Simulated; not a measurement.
# NbMo3S8: a closer look at a trial structure, part 3 of 3

This session takes a relaxed cell of NbMo3S8 and sets out to compute bands, density of states and charges, tighten the relaxation and compute its phonons.

DFT PBE, scalar-relativistic, plane waves, PAW.

### 5 A further run, with the input changed

Input file input.yaml:

```yaml
crystal:
  lattice:
    - [3.2537686341, 0.0, 0.0]
    - [-1.6268843171, 2.8178462952, 0.0]
    - [0.0, 0.0, 27.0655330313]
  atoms:
    - { symbol: Nb, position: [0.0, 0.0, 0.0] }
    - { symbol: Mo, position: [0.0, 0.0, 0.7518324858] }
    - { symbol: Mo, position: [0.0, 0.0, 0.2481675142] }
    - { symbol: Mo, position: [0.0, 0.0, 0.5] }
    - { symbol: S, position: [0.3333333333, 0.6666666667, 0.8092242959] }
    - { symbol: S, position: [0.3333333333, 0.6666666667, 0.0589824625] }
    - { symbol: S, position: [0.3333333333, 0.6666666667, 0.3055899173] }
    - { symbol: S, position: [0.3333333333, 0.6666666667, 0.5574150934] }
    - { symbol: S, position: [0.6666666667, 0.3333333333, 0.9410175375] }
    - { symbol: S, position: [0.6666666667, 0.3333333333, 0.1907757041] }
    - { symbol: S, position: [0.6666666667, 0.3333333333, 0.4425849066] }
    - { symbol: S, position: [0.6666666667, 0.3333333333, 0.6944100827] }
basis:
  ecutwfc: 420
  ecutrho_ratio: 8
kpoints:
  mp_grid: { grid: [12, 12, 2] }
hamiltonian:
  xc: pbe
scf:
  occupations: { method: fermi_dirac, width: 0.15 }
output:
  forces: true
  eigenvalues: true
  stress: true
total_charge: -1
```

On the command line:

```console
$ dft run input.yaml --threads 4 --pin off --max-ram 8192MiB --backend cpu --events-out ev --progress --plain --runs-dir out
```

Output, shortened:

```text
Warning: RAYON_NUM_THREADS=4 ignored (pool sized by the plan → 4); use --threads N
band count auto-derived: 66 (N_el = 104.0; filled up to band 52; 64 by the electrons, moments and atoms)
[...]
Pseudopotentials: kind: paw
Pseudopotential: Nb, paw, valence charge 13, recommended cutoff 420 eV (normal), Nb.paw
Pseudopotential: Mo, paw, valence charge 14, recommended cutoff 420 eV (normal), Mo.paw
[...]
  atom   5  S     -0.00000000     0.00000000     0.05977360
  atom   6  S     -0.00000000    -0.00000000     0.11461143
  atom   7  S      0.00000000     0.00000000     0.06901210
  atom   8  S      0.00000000     0.00000000     0.07144275
[...]
--- Stress (GPa, compression-positive) ---
       -0.294943      -0.000000       0.000000
       -0.000000      -0.294943      -0.000000
        0.000000      -0.000000       0.052944
  P = ⅓ Tr σ = -0.1790 GPa (-1.790 kbar)
--- Band table (eV; the first three rows and the last of 38) ---
[...]
```

It took 19 s on 4 threads of Intel Xeon at 2.50GHz (Skylake/Cascade Lake), shared host; peak memory 1.2 GiB.

### 6 Checking the result

The program finished normally. Convergence says nothing about whether the input makes sense.

In the input, total_charge is -1. The net charge is not the one intended, so the run treats another number of electrons.

The way back: delete total_charge (the default then holds).

| run | ending | energy change | pressure (GPa) | gap (eV) | force (eV/Å) | cycles | time |
| --- | --- | --- | --- | --- | --- | --- | --- |
| step 4 | converged | - | 0.0 | 0.00 | 0.00 | 61 | 2.8 min |
| altered | converged | not comparable | -0.2 | 0.00 | 0.11 | 8 | 19 s |

Total energies don't compare across a change of charge; the largest force goes from 0.00 to 0.11 eV/Å. The numerical grids changed too.

### 7 Phonon dispersion

Input file input.yaml:

```yaml
crystal:
  lattice:
    - [3.2537686341, 0.0, 0.0]
    - [-1.6268843171, 2.8178462952, 0.0]
    - [0.0, 0.0, 27.0655330313]
  atoms:
    - { symbol: Nb, position: [0.0, 0.0, 0.0] }
    - { symbol: Mo, position: [0.0, 0.0, 0.7518324858] }
    - { symbol: Mo, position: [0.0, 0.0, 0.2481675142] }
    - { symbol: Mo, position: [0.0, 0.0, 0.5] }
    - { symbol: S, position: [0.3333333333, 0.6666666667, 0.8092242959] }
    - { symbol: S, position: [0.3333333333, 0.6666666667, 0.0589824625] }
    - { symbol: S, position: [0.3333333333, 0.6666666667, 0.3055899173] }
    - { symbol: S, position: [0.3333333333, 0.6666666667, 0.5574150934] }
    - { symbol: S, position: [0.6666666667, 0.3333333333, 0.9410175375] }
    - { symbol: S, position: [0.6666666667, 0.3333333333, 0.1907757041] }
    - { symbol: S, position: [0.6666666667, 0.3333333333, 0.4425849066] }
    - { symbol: S, position: [0.6666666667, 0.3333333333, 0.6944100827] }
basis:
  ecutwfc: 420
kpoints:
  mp_grid: { grid: [12, 12, 2] }
hamiltonian:
  xc: pbe
scf:
  occupations: { method: fermi_dirac, width: 0.15 }
output:
  eigenvalues: true
phonons:
  method: dfpt
  qmesh: [3, 3, 1]
  temperatures: { t_max: 1000, t_step: 100 }
  qpath:
    path:
      - [[0.0, 0.0, 0.0], [0.5, 0.0, 0.0], [0.33333333, 0.33333333, 0.0], [0.0, 0.0, 0.0], [0.0, 0.0, 0.5], [0.5, 0.0, 0.5], [0.33333333, 0.33333333, 0.5], [0.0, 0.0, 0.5]]
      - [[0.5, 0.0, 0.5], [0.5, 0.0, 0.0]]
      - [[0.33333333, 0.33333333, 0.5], [0.33333333, 0.33333333, 0.0]]
    npoints: 8
```

On the command line:

```console
$ dft run input.yaml --threads 4 --pin off --max-ram 8192MiB --backend cpu --events-out ev --progress --plain --runs-dir out
```

Output:

```text
Warning: RAYON_NUM_THREADS=4 ignored (pool sized by the plan → 4); use --threads N
band count auto-derived: 65 (N_el = 103.0; filled up to band 52; 64 by the electrons, moments and atoms)
Engine: dft, x86_64-unknown-linux-gnu
Pseudopotentials: kind: paw
Pseudopotential: Nb, paw, valence charge 13, recommended cutoff 420 eV (normal), Nb.paw
Pseudopotential: Mo, paw, valence charge 14, recommended cutoff 420 eV (normal), Mo.paw
Pseudopotential: S, paw, valence charge 6, recommended cutoff 420 eV (normal), S.paw
Functional definition: PBE
  parameter kappa = 0.804
  parameter beta = 0.06672455060314922
  exchange = pbe_x(kappa = kappa, mu = beta*pi^2/3)
  correlation = pbe_c(beta = beta)
Crystal: 12 atoms, lattice volume = 248.154 Å³
Basis set: ecut = 420 eV, 4963 PW (Γ), exchange–correlation on 48×48×384 points (8 copies of the dense FFT grid, shifted against one another)
Bands: 65, of which v1, the nominal top of the filled ones, is band 52 counted from 1 (51 counted from 0)
Symmetry: 12 space group operations
k-points: 38 of 288
Non-local potential: Nb, projectors of the file, l = 0: 3, l = 1: 2, l = 2: 2, l = 3: 1
Non-local potential: Mo, projectors of the file, l = 0: 3, l = 1: 2, l = 2: 2, l = 3: 1
Non-local potential: S, projectors of the file, l = 0: 2, l = 1: 2, l = 2: 2
PAW form: soft (Blöchl's): semilocal exchange-correlation on the pseudo side does not see the compensation charge
PAW one-centre angular grid: Nb, 590 points (default); XC on 64 Gauss nodes
PAW one-centre angular grid: Mo, 590 points (default); XC on 64 Gauss nodes
PAW one-centre angular grid: S, 110 points (default); XC on 64 Gauss nodes
Initial density: superposition of atomic densities (neutral atoms: chi_scale 0, normalization atom), corrected by the library's trained network
Initial wavefunctions: pseudopotential atomic-orbital guess
Functional: x = pbe(κ = 0.804, μ = 0.2195149727645171), c = pbe(β = 0.06672455060314922)
SCF iter   1: F=—  HF=-26645.529636 eV  |F-HF|=—  |Δ(HF+E_count)|=         —  Δρ=5.67e-3  dr2=7.85e-1  ethr=1.77e-3  ⟨swp⟩=6.8  Hψ=10241  notcnv=0
preconditioner: auto → LDOS  [metal: Δε(μ)=0.077 eV  Ē_g=7.429 eV  σ=0.150 eV  W_gap=0.13  n_scr=62 (ndim 8)  ℏωp=19.9 eV  f_vac=0.097  D(μ)=5.54/eV (n_scr^D=16)  β→1.0]
SCF iter   2: F=—  HF=-26645.517686 eV  |F-HF|=—  |Δ(HF+E_count)|=   1.19e-2  Δρ=2.08e-3  dr2=1.44e-2  ethr=7.62e-4  ⟨swp⟩=1.0  Hψ=2850  notcnv=0
SCF iter   3: F=—  HF=-26645.515300 eV  |F-HF|=—  |Δ(HF+E_count)|=   2.39e-3  Δρ=7.62e-4  dr2=2.41e-3  ethr=1.39e-5  ⟨swp⟩=2.1  Hψ=4098  notcnv=0
SCF iter   4: F=—  HF=-26645.514717 eV  |F-HF|=—  |Δ(HF+E_count)|=   5.83e-4  Δρ=1.80e-4  dr2=9.04e-5  ethr=2.34e-6  ⟨swp⟩=2.0  Hψ=3479  notcnv=0
SCF iter   5: F=—  HF=-26645.514711 eV  |F-HF|=—  |Δ(HF+E_count)|=   5.77e-6  Δρ=2.65e-5  dr2=4.04e-6  ethr=8.78e-8  ⟨swp⟩=2.1  Hψ=4249  notcnv=0
SCF iter   6: F=—  HF=-26645.514700 eV  |F-HF|=—  |Δ(HF+E_count)|=   1.09e-5  Δρ=6.47e-6  dr2=9.88e-8  ethr=3.92e-9  ⟨swp⟩=1.8  Hψ=2886  notcnv=0
SCF iter   7: F=—  HF=-26645.514700 eV  |F-HF|=—  |Δ(HF+E_count)|=   4.49e-9  Δρ=1.42e-6  dr2=5.50e-9  ethr=9.59e-11  ⟨swp⟩=2.0  Hψ=4258  notcnv=0
SCF iter   8: F=—  HF=-26645.514700 eV  |F-HF|=—  |Δ(HF+E_count)|=   1.64e-9  Δρ=4.64e-7  dr2=7.95e-10  ethr=5.34e-12  ⟨swp⟩=2.0  Hψ=4059  notcnv=0
SCF iter   9: F=—  HF=-26645.514700 eV  |F-HF|=—  |Δ(HF+E_count)|=  1.46e-10  Δρ=1.12e-7  dr2=2.87e-11  ethr=1.00e-12  ⟨swp⟩=2.0  Hψ=3653  notcnv=0
SCF iter  10: F=-26645.514700 eV  HF=-26645.514700 eV  |F-HF|=7.28e-12  |Δ(HF+E_count)|=  1.46e-11  Δρ=2.98e-8  dr2=2.50e-12  ethr=1.00e-12  ⟨swp⟩=6.5  Hψ=11532  notcnv=0
SCF 1 converged in 10 iterations: F = -26645.514700 eV  dr2 = 2.50e-12
phonons: the bands overlap, so this run is a metal and interpolates without the dipole-dipole term. If the crystal is really an insulator or semiconductor, its LO-TO splitting is missing
NSCF: frozen V_eff on 38 k-points
NSCF: frozen V_eff on 86 k-points
DFPT response loops at q = (0, 0, 0) (fractional): preconditioner auto → Kerker (q_TF=auto, 2.356 Å⁻¹) (partly filled bands, converged f_vac=0.102); β = 1.00, the filter's whole step (`scf.mixing.beta` (0.50) is not read by the response loops under this deck's `scf.mixing.preconditioner`; to damp them name `kerker` or `kerker_dos`, under which they read `scf.mixing.beta`, and type it under 1.00, their step now; both keys bind the ground state too); Broyden in place of MSR1
NSCF: frozen V_eff on 312 k-points
DFPT response loops at q = (0, 0.3333333333333333, 0) (fractional): mixed as the last ones told, above
NSCF: frozen V_eff on 312 k-points
DFPT response loops at q = (0.3333333333333333, 0.3333333333333333, 0) (fractional): mixed as the last ones told, above
```

Run time: 78 min. Hardware: 4 threads of Intel Xeon at 2.50GHz (Skylake/Cascade Lake), shared host.

Time ran out before the run ended; nothing from it is used below.

### 8 Zone-centre modes

input.yaml: that of step 7 with these lines changed.

```diff
@@ -30,9 +30 @@
   method: dfpt
-  qmesh: [3, 3, 1]
-  temperatures: { t_max: 1000, t_step: 100 }
-  qpath:
-    path:
-      - [[0.0, 0.0, 0.0], [0.5, 0.0, 0.0], [0.33333333, 0.33333333, 0.0], [0.0, 0.0, 0.0], [0.0, 0.0, 0.5], [0.5, 0.0, 0.5], [0.33333333, 0.33333333, 0.5], [0.0, 0.0, 0.5]]
-      - [[0.5, 0.0, 0.5], [0.5, 0.0, 0.0]]
-      - [[0.33333333, 0.33333333, 0.5], [0.33333333, 0.33333333, 0.0]]
-    npoints: 8
```

On the command line:

```console
$ dft run input.yaml --threads 4 --pin off --max-ram 8192MiB --backend cpu --events-out ev --progress --plain --runs-dir out
```

Output, shortened:

```text
Warning: RAYON_NUM_THREADS=4 ignored (pool sized by the plan → 4); use --threads N
band count auto-derived: 65 (N_el = 103.0; filled up to band 52; 64 by the electrons, moments and atoms)
[...]
Pseudopotentials: kind: paw
Pseudopotential: Nb, paw, valence charge 13, recommended cutoff 420 eV (normal), Nb.paw
Pseudopotential: Mo, paw, valence charge 14, recommended cutoff 420 eV (normal), Mo.paw
[...]
  ASR residual: 1.371e-3 → 0.000e0 eV/Å²; symmetrization residual: 1.733e-5 eV/Å²
  ASR residual per site (eV/Å²): 1.37e-3 1.23e-3 1.23e-3 1.35e-3 4.00e-5 9.85e-5 5.57e-5 5.09e-5 9.85e-5 4.00e-5 5.09e-5 5.57e-5
  Γ frequencies (cm⁻¹): 0.00 0.00 0.00 5.37 5.37 5.60 5.60 8.14 8.14 10.06 10.48 14.50 194.02 194.02 194.03 194.03 194.81 194.81 219.45 219.45 248.18 248.18 250.95 250.95 250.96 250.96 250.98 250.98 348.03 348.93 349.31 355.12 385.59 385.77 385.83 411.22
  non-analytic LO–TO correction: not included (Born effective charges unavailable; polar crystals: no LO–TO splitting at Γ)
```

It took 19 min on 4 threads of Intel Xeon at 2.50GHz (Skylake/Cascade Lake), shared host; peak memory 4.4 GiB.

Optical levels at the zone centre, without the three acoustic modes (i: imaginary):

| cm⁻¹ | THz | modes |
| --- | --- | --- |
| 5 | 0.16 | 2 |
| 6 | 0.17 | 2 |
| 8 | 0.24 | 2 |
| 10 | 0.30 | 1 |
| 10 | 0.31 | 1 |
| 14 | 0.43 | 1 |
| 194 | 5.82 | 4 |
| 195 | 5.84 | 2 |
| 219 | 6.58 | 2 |
| 248 | 7.44 | 2 |
| 251 | 7.52 | 6 |
| 348 | 10.43 | 1 |
| 349 | 10.46 | 1 |
| 349 | 10.47 | 1 |
| 355 | 10.65 | 1 |
| 386 | 11.56 | 1 |
| 386 | 11.57 | 1 |
| 386 | 11.57 | 1 |
| 411 | 12.33 | 1 |

### 9 Results

This closing draws on all 3 parts.

| quantity | value |
| --- | --- |
| gap | none (metal) |
| states at the Fermi level | 5.72 per eV per cell |
| optical modes at Γ | 5 to 411 cm⁻¹ |

**Reading.** Bands cross the Fermi level: a metal at this level of theory. Of the projected weight within 0.25 eV of the Fermi level, the largest part is S 3p (45 %) and Mo 4d (36 %). No zone-centre mode is imaginary. That tests stability at Γ alone. The final runs have no spin polarisation, so a magnetic state may lie lower. Layers here are held mostly by dispersion, which this level lacks, so their spacing and the stiffness across them are unreliable there. In a metal such response values depend on mesh and smearing, which were not converged here.

In a charged cell the pressure and stress hold a term of the neutralising background, so they aren't those of the solid.
